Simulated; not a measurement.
# SiO2: a closer look at a trial structure

Aim: for this structure of SiO2, measure the bulk modulus from energies at several volumes.

Method: DFT PBE+D3(BJ), scalar-relativistic, plane waves, PAW.

1 further run of the same task is left out (set aside as unsound or not needed).

**1. Starting point**

The structure is trigonal, space group P-3m1 (No. 164). The conventional cell has a = 2.687 Å, b = 2.687 Å, c = 4.597 Å, α = 90.00°, β = 90.00°, γ = 120.00°. Around Si (site symmetry -3m) lie 6 O at 1.80 Å. O (site symmetry 3m) is surrounded by 3 Si at 1.80 Å.

Structure file:

```
Si O
1.0
     2.68648   -0.01525   -0.00002
    -1.33003    2.33418    0.00005
    -0.00003    0.00008    4.59719
Si O
1 2
Direct
  0.50000 0.50000 0.00000
  0.83333 0.16665 0.19916
  0.16667 0.83335 0.80084
```

The cell was relaxed beforehand at this level, from a generated guess; it is a trial structure. At a tolerance of 0.02 Å it has space group P-3m1 (No. 164); it has 9.58 Å³/atom, an uncorrected energy of -2.54 eV/atom over the elements and, on its mesh, gap 6.14 eV.

**2. The cell scaled to 0.97 of its volume**

File input.yaml:

```yaml
crystal:
  lattice:
    - [2.6593397482, -0.0150954124, -1.52359e-05]
    - [-1.3165959282, 2.3106049168, 4.85456e-05]
    - [-2.53214e-05, 7.63998e-05, 4.5507481088]
  atoms:
    - { symbol: Si, position: [0.5, 0.5, 0.0] }
    - { symbol: O, position: [0.8333304083, 0.1666531583, 0.1991609315] }
    - { symbol: O, position: [0.1666695917, 0.8333468417, 0.8008390685] }
basis:
  ecutwfc: 420
kpoints:
  mp_grid: { grid: [10, 10, 6] }
hamiltonian:
  xc: pbe
  dispersion: d3bj
scf:
  occupations: { method: gaussian, width: 0.02 }
output:
  forces: true
  stress: true
  eigenvalues: true
  write_density: true
  write_potential: true
  elf: true
  volumetric_format: npy
relax:
  adjacent_minimum: "off"
  f_tol: 0.01
  max_steps: 30
  cell: { stress_tol: 0.1, fix: [volume] }
```

On the command line:

```
$ dft run input.yaml --threads 1 --pin off --max-ram 2560MiB --backend cpu --events-out ev --progress --plain --runs-dir out
```

Log:

```text
Warning: 4 symmetry operations that the atoms keep within the bar at which the run's group was sought (crystal.symmetry.tolerance 1.0e-5, or twice it) were not taken beside the 2 unitary ones that the detection took (of a slab, those that keep its plane). If the more symmetric cell is meant, write the vectors of crystal.lattice to more decimals, or, with the positions in fractional coordinates, give it by lengths and angles (which lays the cell in the standard orientation, to which the deck's other Cartesian keys then refer), with the lengths that are meant to be equal typed equal, the angles likewise, and each angle that the symmetry fixes typed at its exact value (of a frozen-density pass: in the run whose state it reads). The detection then takes those 4 too, where the atoms keep them as a group. The lattice (crystal.lattice as typed, or as saved on a frozen-density pass laid at its state's geometry) misses each of them by more than the tolerance, the farthest off changing a squared length by the fraction 6.4e-5. The run does not impose them: its cell is that one, or, where this deck is also told that its lattice was moved onto its group, that cell laid onto the operations that were taken. If the cell is strained on purpose, what lies past the tolerance is rightly left out.
Warning: RAYON_NUM_THREADS=1 ignored (pool sized by the plan → 1); use --threads N
Engine: dft, x86_64-unknown-linux-gnu
Pseudopotentials: kind: paw
Pseudopotential: Si, paw, valence charge 4, recommended cutoff 420 eV (normal), Si.paw
Pseudopotential: O, paw, valence charge 6, recommended cutoff 420 eV (normal), O.paw
Functional definition: PBE
  parameter kappa = 0.804
  parameter beta = 0.06672455060314922
  exchange = pbe_x(kappa = kappa, mu = beta*pi^2/3)
  correlation = pbe_c(beta = beta)
Crystal: 3 atoms, lattice volume = 27.872 Å³
Basis set: ecut = 420 eV, 549 PW (Γ), exchange–correlation on 36×36×64 points (8 copies of the dense FFT grid, shifted against one another)
Bands: 12, of which v1, the nominal top of the filled ones, is band 8 counted from 1 (7 counted from 0)
Symmetry: 2 space group operations
Space group: P-1 (ITA 2), of the structure as read, at distance tolerance 3.0e-5 Å
k-points: 304 of 600
Non-local potential: Si, projectors of the file, l = 0: 2, l = 1: 2, l = 2: 2
Non-local potential: O, projectors of the file, l = 0: 2, l = 1: 2, l = 2: 1
PAW form: soft (Blöchl's): semilocal exchange-correlation on the pseudo side does not see the compensation charge
PAW one-centre angular grid: Si, 110 points (default); XC on 64 Gauss nodes
PAW one-centre angular grid: O, 110 points (default); XC on 64 Gauss nodes
Initial density: superposition of atomic densities (neutral atoms: chi_scale 0, normalization atom), corrected by the library's trained network
Initial wavefunctions: pseudopotential atomic-orbital guess
Functional: x = pbe(κ = 0.804, μ = 0.2195149727645171), c = pbe(β = 0.06672455060314922)
SCF iter   1: F=—  HF=-1773.652491 eV  |F-HF|=—  |Δ(HF+E_count)|=         —  Δρ=2.79e-3  dr2=2.17e-3  ethr=1.77e-3  ⟨swp⟩=6.7  Hψ=27480  notcnv=0
preconditioner: auto → none  [insulator: Δε(μ)=6.559 eV  Ē_g=19.139 eV  σ=0.020 eV  W_gap=1.00  n_scr=2 (ndim 8)  ℏωp=28.1 eV  f_vac=0.081  D(μ)=0.00/eV (n_scr^D=0)  ε∞_Penn≈3.2]
SCF iter   2: F=—  HF=-1773.652747 eV  |F-HF|=—  |Δ(HF+E_count)|=   2.56e-4  Δρ=1.22e-3  dr2=1.86e-4  ethr=1.36e-5  ⟨swp⟩=2.1  Hψ=9529  notcnv=0
SCF iter   3: F=—  HF=-1773.652881 eV  |F-HF|=—  |Δ(HF+E_count)|=   1.34e-4  Δρ=6.35e-4  dr2=3.50e-5  ethr=1.16e-6  ⟨swp⟩=2.3  Hψ=5967  notcnv=0
SCF iter   4: F=—  HF=-1773.653003 eV  |F-HF|=—  |Δ(HF+E_count)|=   1.23e-4  Δρ=2.03e-4  dr2=6.70e-6  ethr=2.19e-7  ⟨swp⟩=2.0  Hψ=5568  notcnv=0
SCF iter   5: F=—  HF=-1773.653006 eV  |F-HF|=—  |Δ(HF+E_count)|=   3.04e-6  Δρ=2.84e-5  dr2=1.01e-7  ethr=4.19e-8  ⟨swp⟩=2.1  Hψ=5524  notcnv=0
SCF iter   6: F=-1773.653006 eV  HF=-1773.653006 eV  |F-HF|=4.54e-9  |Δ(HF+E_count)|=   1.23e-7  Δρ=4.09e-6  dr2=7.49e-9  ethr=6.25e-10  ⟨swp⟩=11.1  Hψ=29887  notcnv=0
SCF 1 converged in 6 iterations: F = -1773.653006 eV  dr2 = 7.49e-9
relax step   1: F+E_penalty+E_count = -1773.65300648 eV  Δ(F+E_penalty+E_count) = +0.000e0 eV  max|allowed force component| = 4.722e-1 eV/Å  Δτ_max = 0.0000 Å  P = +7.430 GPa  Ω = 27.872 Å³  fix = [volume]  reactions: volume +7.430 GPa  (6 SCF iters, dr2 threshold 1.00e-7 eV, accepted)
Initial density: handed on by an earlier stage of this run
Initial wavefunctions: those handed on with the density
iter 1 solved again at ethr=7.11e-6 eV; its pass at ethr=3.10e-3 eV (dr2=1.14e-3 eV) is discarded
SCF iter   1: F=—  HF=-1773.663681 eV  |F-HF|=—  |Δ(HF+E_count)|=         —  Δρ=2.74e-3  dr2=1.09e-3  ethr=7.11e-6  ⟨swp⟩=2.0  Hψ=29049  notcnv=0
preconditioner: auto → none  [insulator: Δε(μ)=6.374 eV  Ē_g=19.009 eV  σ=0.020 eV  W_gap=1.00  n_scr=2 (ndim 8)  ℏωp=28.1 eV  f_vac=0.058  D(μ)=0.00/eV (n_scr^D=0)  ε∞_Penn≈3.2]
SCF iter   2: F=—  HF=-1773.663324 eV  |F-HF|=—  |Δ(HF+E_count)|=   3.57e-4  Δρ=8.95e-4  dr2=6.00e-5  ethr=6.80e-6  ⟨swp⟩=2.1  Hψ=6713  notcnv=0
SCF iter   3: F=—  HF=-1773.663413 eV  |F-HF|=—  |Δ(HF+E_count)|=   8.95e-5  Δρ=4.34e-4  dr2=1.17e-5  ethr=3.75e-7  ⟨swp⟩=2.9  Hψ=6014  notcnv=0
SCF iter   4: F=—  HF=-1773.663418 eV  |F-HF|=—  |Δ(HF+E_count)|=   4.80e-6  Δρ=1.24e-4  dr2=2.21e-6  ethr=7.29e-8  ⟨swp⟩=2.3  Hψ=5777  notcnv=0
SCF iter   5: F=-1773.663418 eV  HF=-1773.663418 eV  |F-HF|=3.76e-9  |Δ(HF+E_count)|=   8.58e-8  Δρ=1.18e-5  dr2=1.57e-8  ethr=1.87e-9  ⟨swp⟩=8.5  Hψ=28321  notcnv=0
SCF 2 converged in 5 iterations: F = -1773.663418 eV  dr2 = 1.57e-8
relax step   2: F+E_penalty+E_count = -1773.66341790 eV  Δ(F+E_penalty+E_count) = -1.041e-2 eV  max|allowed force component| = 2.900e-1 eV/Å  Δτ_max = 0.0096 Å  P = +4.886 GPa  Ω = 27.872 Å³  energy of the carried Pulay correction = +4.901e-17 eV  fix = [volume]  reactions: volume +4.886 GPa  (5 SCF iters, dr2 threshold 3.00e-7 eV, accepted)
iter 1 solved again at ethr=1.29e-5 eV; its pass at ethr=3.10e-3 eV (dr2=2.06e-3 eV) is discarded
SCF iter   1: F=—  HF=-1773.669128 eV  |F-HF|=—  |Δ(HF+E_count)|=         —  Δρ=3.68e-3  dr2=1.96e-3  ethr=1.29e-5  ⟨swp⟩=2.0  Hψ=28891  notcnv=0
preconditioner: auto → none  [insulator: Δε(μ)=6.160 eV  Ē_g=18.841 eV  σ=0.020 eV  W_gap=1.00  n_scr=2 (ndim 8)  ℏωp=28.1 eV  f_vac=0.044  D(μ)=0.00/eV (n_scr^D=0)  ε∞_Penn≈3.2]
SCF iter   2: F=—  HF=-1773.668475 eV  |F-HF|=—  |Δ(HF+E_count)|=   6.53e-4  Δρ=1.18e-3  dr2=1.08e-4  ethr=1.23e-5  ⟨swp⟩=2.1  Hψ=6800  notcnv=0
SCF iter   3: F=—  HF=-1773.668571 eV  |F-HF|=—  |Δ(HF+E_count)|=   9.58e-5  Δρ=5.79e-4  dr2=2.06e-5  ethr=6.77e-7  ⟨swp⟩=2.9  Hψ=6024  notcnv=0
SCF iter   4: F=—  HF=-1773.668578 eV  |F-HF|=—  |Δ(HF+E_count)|=   7.75e-6  Δρ=1.75e-4  dr2=3.65e-6  ethr=1.29e-7  ⟨swp⟩=2.5  Hψ=6105  notcnv=0
SCF iter   5: F=-1773.668579 eV  HF=-1773.668579 eV  |F-HF|=6.05e-9  |Δ(HF+E_count)|=   1.92e-7  Δρ=1.40e-5  dr2=2.27e-8  ethr=1.87e-9  ⟨swp⟩=8.8  Hψ=29464  notcnv=0
SCF 3 converged in 5 iterations: F = -1773.668579 eV  dr2 = 2.27e-8
relax step   3: F+E_penalty+E_count = -1773.66857863 eV  Δ(F+E_penalty+E_count) = -5.161e-3 eV  max|allowed force component| = 2.687e-2 eV/Å  Δτ_max = 0.0133 Å  P = +1.665 GPa  Ω = 27.872 Å³  energy of the carried Pulay correction = -2.451e-17 eV  fix = [volume]  reactions: volume +1.665 GPa  (5 SCF iters, dr2 threshold 3.00e-7 eV, accepted)
iter 1 solved again at ethr=4.65e-8 eV; its pass at ethr=3.10e-3 eV (dr2=7.44e-6 eV) is discarded
SCF iter   1: F=—  HF=-1773.668525 eV  |F-HF|=—  |Δ(HF+E_count)|=         —  Δρ=2.23e-4  dr2=8.01e-6  ethr=4.65e-8  ⟨swp⟩=2.2  Hψ=25370  notcnv=0
preconditioner: auto → none  [insulator: Δε(μ)=6.165 eV  Ē_g=18.843 eV  σ=0.020 eV  W_gap=1.00  n_scr=2 (ndim 8)  ℏωp=28.1 eV  f_vac=0.046  D(μ)=0.00/eV (n_scr^D=0)  ε∞_Penn≈3.2]
SCF iter   2: F=—  HF=-1773.668604 eV  |F-HF|=—  |Δ(HF+E_count)|=   7.91e-5  Δρ=6.99e-5  dr2=5.60e-7  ethr=4.65e-8  ⟨swp⟩=2.2  Hψ=5781  notcnv=0
SCF iter   3: F=—  HF=-1773.668604 eV  |F-HF|=—  |Δ(HF+E_count)|=   2.69e-8  Δρ=3.20e-5  dr2=8.46e-8  ethr=2.98e-10  ⟨swp⟩=10.9  Hψ=29815  notcnv=0
SCF iter   4: F=-1773.668604 eV  HF=-1773.668604 eV  |F-HF|=1.52e-9  |Δ(HF+E_count)|=   1.56e-8  Δρ=1.46e-5  dr2=2.06e-8  ethr=2.98e-10  ⟨swp⟩=8.9  Hψ=22054  notcnv=0
SCF 4 converged in 4 iterations: F = -1773.668604 eV  dr2 = 2.06e-8
relax step   4: F+E_penalty+E_count = -1773.66860418 eV  Δ(F+E_penalty+E_count) = -2.554e-5 eV  max|allowed force component| = 1.675e-3 eV/Å  Δτ_max = 0.0008 Å  P = +1.532 GPa  Ω = 27.872 Å³  energy of the carried Pulay correction = -2.451e-17 eV  fix = [volume]  reactions: volume +1.532 GPa  (4 SCF iters, dr2 threshold 4.76e-8 eV, accepted)
Basis set: ecut = 420 eV, 549 PW (Γ), exchange–correlation on 36×36×60 points (8 copies of the dense FFT grid, shifted against one another)
Initial wavefunctions: pseudopotential atomic-orbital guess (no wavefunctions were taken with the density)
iter 1 solved again at ethr=4.23e-7 eV; its pass at ethr=3.10e-3 eV (dr2=6.77e-5 eV) is discarded
SCF iter   1: F=—  HF=-1773.668803 eV  |F-HF|=—  |Δ(HF+E_count)|=         —  Δρ=1.90e-4  dr2=8.83e-7  ethr=4.23e-7  ⟨swp⟩=3.2  Hψ=37974  notcnv=0
preconditioner: auto → none  [insulator: Δε(μ)=6.166 eV  Ē_g=18.844 eV  σ=0.020 eV  W_gap=1.00  n_scr=2 (ndim 8)  ℏωp=28.1 eV  f_vac=0.047  D(μ)=0.00/eV (n_scr^D=0)  ε∞_Penn≈3.2]
SCF iter   2: F=—  HF=-1773.668858 eV  |F-HF|=—  |Δ(HF+E_count)|=   5.50e-5  Δρ=9.35e-5  dr2=1.98e-7  ethr=5.52e-9  ⟨swp⟩=2.5  Hψ=5911  notcnv=0
SCF iter   3: F=—  HF=-1773.668872 eV  |F-HF|=—  |Δ(HF+E_count)|=   1.42e-5  Δρ=9.36e-6  dr2=1.80e-8  ethr=1.24e-9  ⟨swp⟩=2.0  Hψ=6080  notcnv=0
SCF iter   4: F=—  HF=-1773.668872 eV  |F-HF|=—  |Δ(HF+E_count)|=   1.57e-8  Δρ=2.36e-6  dr2=4.22e-10  ethr=1.12e-10  ⟨swp⟩=2.1  Hψ=5326  notcnv=0
SCF iter   5: F=-1773.668872 eV  HF=-1773.668872 eV  |F-HF|=7.28e-12  |Δ(HF+E_count)|=   3.52e-9  Δρ=4.89e-7  dr2=3.46e-11  ethr=1.00e-12  ⟨swp⟩=7.8  Hψ=20571  notcnv=0
SCF 5 converged in 5 iterations: F = -1773.668872 eV  dr2 = 3.46e-11
relax step   5: F+E_penalty+E_count = -1773.66887250 eV  Δ(F+E_penalty+E_count) = -2.683e-4 eV  max|allowed force component| = 1.836e-3 eV/Å  Δτ_max = 0.0000 Å  P = +1.547 GPa  Ω = 27.872 Å³  fix = [volume]  reactions: volume +1.547 GPa  stress off target by 1.07e-1 GPa on what of the cell is left free  SCF on the basis re-selected at this cell (its energy is not comparable with the rows above)  (5 SCF iters)
basis re-selected at this cell: Δ(F+E_penalty+E_count) = -2.683e-4 eV, ΔP = +0.015 GPa vs the last step (what re-selecting the basis moved, of the pressure what is left beyond the Pulay correction that the steps carried, after the strain that the cell walked since its last selection, with what the two solves' SCF thresholds leave and, on support functions, any second-order correction that the steps lacked; it is no measure of the basis error at this ecutwfc). The dense FFT grid was sized anew with the basis: this SCF ran on 18×18×30 points, the steps before it on 18×18×32, so part of this shift can come from that change (see relax.cell in the input reference). This SCF's stress stands 1.07e-1 GPa from its target on what of the cell is left free (relax.cell.stress_tol is 1.00e-1 GPa) and its largest allowed force component is 1.84e-3 eV/Å (relax.f_tol is 1.00e-2 eV/Å): not within both, so this SCF does not close the relaxation
iter 1 solved again at ethr=1.05e-8 eV; its pass at ethr=3.10e-3 eV (dr2=1.67e-6 eV) is discarded
SCF iter   1: F=—  HF=-1773.668875 eV  |F-HF|=—  |Δ(HF+E_count)|=         —  Δρ=1.05e-4  dr2=1.31e-6  ethr=1.05e-8  ⟨swp⟩=2.5  Hψ=27812  notcnv=0
preconditioner: auto → none  [insulator: Δε(μ)=6.156 eV  Ē_g=18.838 eV  σ=0.020 eV  W_gap=1.00  n_scr=2 (ndim 8)  ℏωp=28.1 eV  f_vac=0.047  D(μ)=0.00/eV (n_scr^D=0)  ε∞_Penn≈3.2]
SCF iter   2: F=—  HF=-1773.668886 eV  |F-HF|=—  |Δ(HF+E_count)|=   1.06e-5  Δρ=4.06e-5  dr2=1.15e-7  ethr=8.21e-9  ⟨swp⟩=2.0  Hψ=5447  notcnv=0
SCF iter   3: F=-1773.668886 eV  HF=-1773.668886 eV  |F-HF|=4.47e-9  |Δ(HF+E_count)|=   2.91e-8  Δρ=1.59e-5  dr2=1.80e-8  ethr=1.79e-10  ⟨swp⟩=9.8  Hψ=26636  notcnv=0
SCF 6 converged in 3 iterations: F = -1773.668886 eV  dr2 = 1.80e-8
relax step   6: F+E_penalty+E_count = -1773.66888599 eV  Δ(F+E_penalty+E_count) = -1.349e-5 eV  max|allowed force component| = 3.458e-4 eV/Å  Δτ_max = 0.0003 Å  P = +1.452 GPa  Ω = 27.872 Å³  energy of the carried Pulay correction = +6.590e-6 eV  fix = [volume]  reactions: volume +1.452 GPa  (3 SCF iters, dr2 threshold 2.86e-8 eV, accepted)
iter 1 solved again at ethr=3.91e-7 eV; its pass at ethr=3.10e-3 eV (dr2=6.25e-5 eV) is discarded
SCF iter   1: F=—  HF=-1773.668842 eV  |F-HF|=—  |Δ(HF+E_count)|=         —  Δρ=5.31e-5  dr2=3.56e-8  ethr=3.91e-7  ⟨swp⟩=3.2  Hψ=37972  notcnv=0
eigensolver tolerance schedule: the retry pair's looser diagonalisation over-reported the residual by 1757.13 of it (diagonalisation noise at 0.28 of the residual, at the tolerance the schedule requests for it); recorded, not acted on — ethr = c·dr2/N_el stays at c = 1.0e-1
SCF iter   2: F=—  HF=-1773.668863 eV  |F-HF|=—  |Δ(HF+E_count)|=   2.04e-5  Δρ=2.64e-5  dr2=8.91e-9  ethr=2.22e-10  ⟨swp⟩=3.1  Hψ=7262  notcnv=0
SCF iter   3: F=—  HF=-1773.668866 eV  |F-HF|=—  |Δ(HF+E_count)|=   2.87e-6  Δρ=7.74e-6  dr2=2.43e-9  ethr=5.57e-11  ⟨swp⟩=2.1  Hψ=5429  notcnv=0
SCF iter   4: F=-1773.668866 eV  HF=-1773.668866 eV  |F-HF|=4.55e-12  |Δ(HF+E_count)|=   2.21e-7  Δρ=3.52e-7  dr2=2.69e-11  ethr=1.00e-12  ⟨swp⟩=6.2  Hψ=22168  notcnv=0
SCF 7 converged in 4 iterations: F = -1773.668866 eV  dr2 = 2.69e-11
relax step   7: F+E_penalty+E_count = -1773.66886588 eV  Δ(F+E_penalty+E_count) = +2.011e-5 eV  max|allowed force component| = 3.628e-4 eV/Å  Δτ_max = 0.0000 Å  P = +1.451 GPa  Ω = 27.872 Å³  fix = [volume]  reactions: volume +1.451 GPa  stress off target by 8.79e-3 GPa on what of the cell is left free  SCF on the basis re-selected at this cell (its energy is not comparable with the rows above)  (4 SCF iters)
basis re-selected at this cell: Δ(F+E_penalty+E_count) = +2.011e-5 eV, ΔP = -0.001 GPa vs the last step (what re-selecting the basis moved, of the pressure what is left beyond the Pulay correction that the steps carried, after the strain that the cell walked since its last selection, with what the two solves' SCF thresholds leave and, on support functions, any second-order correction that the steps lacked; it is no measure of the basis error at this ecutwfc). This SCF's stress stands 8.79e-3 GPa from its target on what of the cell is left free (relax.cell.stress_tol is 1.00e-1 GPa) and its largest allowed force component is 3.63e-4 eV/Å (relax.f_tol is 1.00e-2 eV/Å): within both
SCF converged after 4 iterations
Free energy (F): -1773.668866 eV
Harris-Foulkes:  -1773.668866 eV  (|F-HF|=4.55e-12)
Internal energy: -1773.668866 eV  (E = F + TS)
E sigma→0 (E₀):  -1773.668866 eV
Fermi energy:    9.670019 eV
--- Per-component energies (eV) ---
  E_band       = -13.139766
  E_kinetic    = 405.509659
  E_local      = -815.249286  (includes V_loc(G=0)·N_el)
  E_nonlocal   = 118.071879
  E_hartree    = 296.859245
  E_xc         = -206.161974
  E_vxc        = -239.925915  (∫ρ·V_xc dr)
  E_paw        = -829.975094  (= ΣΔE_a)
  E_vpaw       = -75.269693  (= ΣTr[D̂ρ^β])
  E_aug_tail   = 0.005037  (compensation charges beyond the density's cutoff)
  E_ewald      = -742.148182
  E_disp       = -0.580151  (pairwise vdW)
  E_smearing   = -0.000000  (= −TS)
  E_closure    = -0.000000  (closes the sum)
  Σ components = -1773.668866   (vs F -1773.668866, Δ=0.00e0)
--- Forces (eV/Å), atoms counted from 1 ---
  atom   1  Si     0.00000000     0.00000000     0.00000000
  atom   2  O     -0.00000371    -0.00000684    -0.00036281
  atom   3  O      0.00000371     0.00000684     0.00036281
  max |Σ_I F_I| component: 0.00e0 eV/Å
--- Stress (GPa, compression-positive) ---
        1.455183      -0.000033       0.000032
       -0.000033       1.455104      -0.000168
        0.000032      -0.000165       1.441965
  P = ⅓ Tr σ = 1.4508 GPa (14.508 kbar)
--- Band table (eV; the first three rows and the last of 304) ---
  k-point 0: bands = ["-15.0151", "-11.0744", "1.0005", "4.1954", "4.1954", "5.3053", "5.3053", "6.3762", "12.7480", "14.7683", "19.8465", "19.8465"]
  k-point 1: bands = ["-14.9926", "-11.1313", "1.2361", "4.2032", "4.2032", "5.2982", "5.2982", "6.0347", "12.9985", "14.7797", "19.8256", "19.8256"]
  k-point 2: bands = ["-14.9460", "-11.2451", "1.8069", "4.2183", "4.2183", "5.2805", "5.2831", "5.2831", "13.5044", "14.7908", "19.7846", "19.7846"]
  k-point 303: bands = ["-12.0955", "-11.0582", "-1.9279", "-0.1757", "2.4744", "4.7919", "4.8095", "5.2844", "14.4359", "16.5308", "19.2940", "21.7397"]
--- Relaxed structure (5 steps of the walk, 5 accepted, 2 SCFs on fresh bases) ---
  F+E_penalty+E_count = -1773.66886588 eV   max|allowed force component| = 3.628e-4 eV/Å   (the final SCF, on the basis selected at the relaxed cell)
  cell:  # Å, volume = 27.8725 Å³
    - [2.681150525042252, -0.015219745217765543, -8.736398840332674e-6]
    - [-1.3273945524433606, 2.3295546149133184, 1.5846103777539537e-5]
    - [-1.5152595884630582e-5, 2.008631386025743e-5, 4.477012134506875]
  atoms:
    - { symbol: Si, position: [0.5, 0.4999999999999999, 5.293955920339377e-22] }
    - { symbol: O, position: [0.8333339120484997, 0.16666323042681047, 0.2044362876889947] }
    - { symbol: O, position: [0.1666660879515005, 0.8333367695731894, 0.7955637123110051] }
```

Wall time 28 s (1 thread of Intel Xeon 6975P-C (Granite Rapids), shared host); peak memory 0.45 GiB.

Step by step:

```csv
step,E - E(step 1) (eV/cell),largest force component (eV/Å),pressure (GPa),volume (Å³)
1,0.0000,0.4722,7.43,27.87
2,-0.0104,0.2900,4.89,27.87
3,-0.0156,0.0269,1.66,27.87
4,-0.0156,0.0017,1.53,27.87
5,-0.0159,0.0018,1.55,27.87
6,-0.0159,0.0003,1.45,27.87
7,-0.0159,0.0004,1.45,27.87
```

Step 1 is the start. Steps 5, 7 each repeat the geometry before them on a plane-wave basis chosen anew, so the energy can jump there without any move.

|  | before | after | change |
| --- | --- | --- | --- |
| a (Å) | 2.659 | 2.681 | +0.8 % |
| b (Å) | 2.659 | 2.681 | +0.8 % |
| c (Å) | 4.551 | 4.477 | -1.6 % |
| volume (Å³/atom) | 9.29 | 9.29 | 0.0 % |
| shortest distance (Å) | 1.783 | 1.798 | +0.9 % |
| space group (0.01 Å) | P-3m1 | P-3m1 | same |

Density in a lattice plane of the grid's cell (edges 2.68 and 4.48 Å, at 0.167 of the third edge), which holds O.

Ten even steps from ' ' (0.03 e/Å³) to '@' (7.28 e/Å³):
```
                            
        ....                
      ........              
      ........              
        ....                
                            
                            
                            
                            
                            
                            
                            
                    ........
::..              ..--++++==
==..            ..--**%%@@##
==::            ..--##@@@@%%
==..            ..--++##%%**
::..            ..::--====--
..                ..........
                            
```
Columns run along the first of these edges and rows up along the second, over one cell in 14 and 20 even steps from the bottom left corner. Atoms in the plane (fractional): O at (0.83, 0.20).

ELF in the same plane.

Values, 12 rows by 8 columns:
```
0.12 0.36 0.69 0.75 0.48 0.17 0.10 0.10
0.14 0.50 0.78 0.82 0.65 0.23 0.05 0.04
0.13 0.47 0.72 0.76 0.60 0.21 0.04 0.03
0.07 0.33 0.58 0.62 0.43 0.12 0.02 0.02
0.02 0.09 0.24 0.28 0.13 0.03 0.01 0.01
0.07 0.02 0.02 0.02 0.01 0.04 0.13 0.16
0.60 0.24 0.03 0.02 0.13 0.49 0.72 0.75
0.84 0.59 0.14 0.07 0.43 0.79 0.87 0.88
0.81 0.71 0.25 0.14 0.60 0.81 0.68 0.61
0.77 0.73 0.34 0.21 0.65 0.80 0.54 0.42
0.76 0.58 0.28 0.20 0.48 0.73 0.77 0.76
0.36 0.26 0.30 0.32 0.24 0.32 0.45 0.47
```
Columns run along the first of these edges and rows up along the second, over one cell in 8 and 12 even steps from the bottom left corner. Atoms in the plane (fractional): O at (0.83, 0.20).

Both are smooth fields of the valence electrons: close to the nuclei they are not physical.

The highest ELF values outside the cores: 0.89 beside O, off the lines to its neighbours, 0.7 Å from O; 0.86 on the O–Si line, 0.6 Å from O.

[end of part 1 of 4]
